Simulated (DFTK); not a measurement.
## YN under changes of volume

One of the cells (14.500 Å³/atom); the others are scaled copies at fixed shape and fractional positions:

```
Y N
1.0
     0.00000    2.43850    2.43850
     2.43850    0.00000    2.43850
     2.43850    2.43850    0.00000
Y N
1 1
Cartesian
  0.0000 0.0000 0.0000
  2.4385 2.4385 2.4385
```

- Program: DFTK 0.8.2
- Functional: PBE
- Potentials or basis: dojo.nc.sr.pbe.v0_4_1.standard.upf (PBE)
- Cutoff: 1143 eV
- k mesh: 9 × 9 × 9
- Occupations: fermi-dirac, width 0.05 eV
- Spin: no spin polarisation

```tsv
volume (Å³/atom)	energy over the lowest point (meV/atom)	pressure (GPa)	gap on the mesh (eV)
13.630	49.29	15.0	0.13
13.920	26.25	10.5	0.17
14.210	10.84	6.5	0.21
14.500	2.31	2.9	0.24
14.790	0.00	-0.3	0.27
15.080	?	?	?
15.370	11.65	-5.9	0.33
```

Task: What does the run at 15.080 Å³/atom give?

Result: Energy over the lowest point 3.30 meV/atom; pressure -3.3 GPa; gap on the mesh 0.30 eV.

Worked out: A Birch-Murnaghan fit of order 3 (a polynomial in V^(-2/3)) to the other rows has its minimum at 14.76 Å³/atom with B0 = V·E''(V) = 159 GPa and B' = 4.2. It gives 3.29 meV/atom at 15.080 Å³/atom, against the run's 3.30, and -dE/dV = -3.3 GPa, against -3.3. A straight line through the other rows of the gap, of slope 1.65 eV per unit of ln V, gives 0.30 eV, against the run's 0.30.

Energies are extrapolated to zero smearing.

Caveats: an odd mesh through Γ misses points on the zone boundary, where band edges often lie. Spin-orbit coupling on Y is left out.

Timing: 7 timed runs behind this (PBE single point; inputs of 2 atoms) took 32 to 50 s of wall time each (median 49 s), on one thread of Intel Xeon Platinum 8488C (Sapphire Rapids). Launch command: `julia --threads=1 run.jl`. The hosts were shared, so the times are rough.
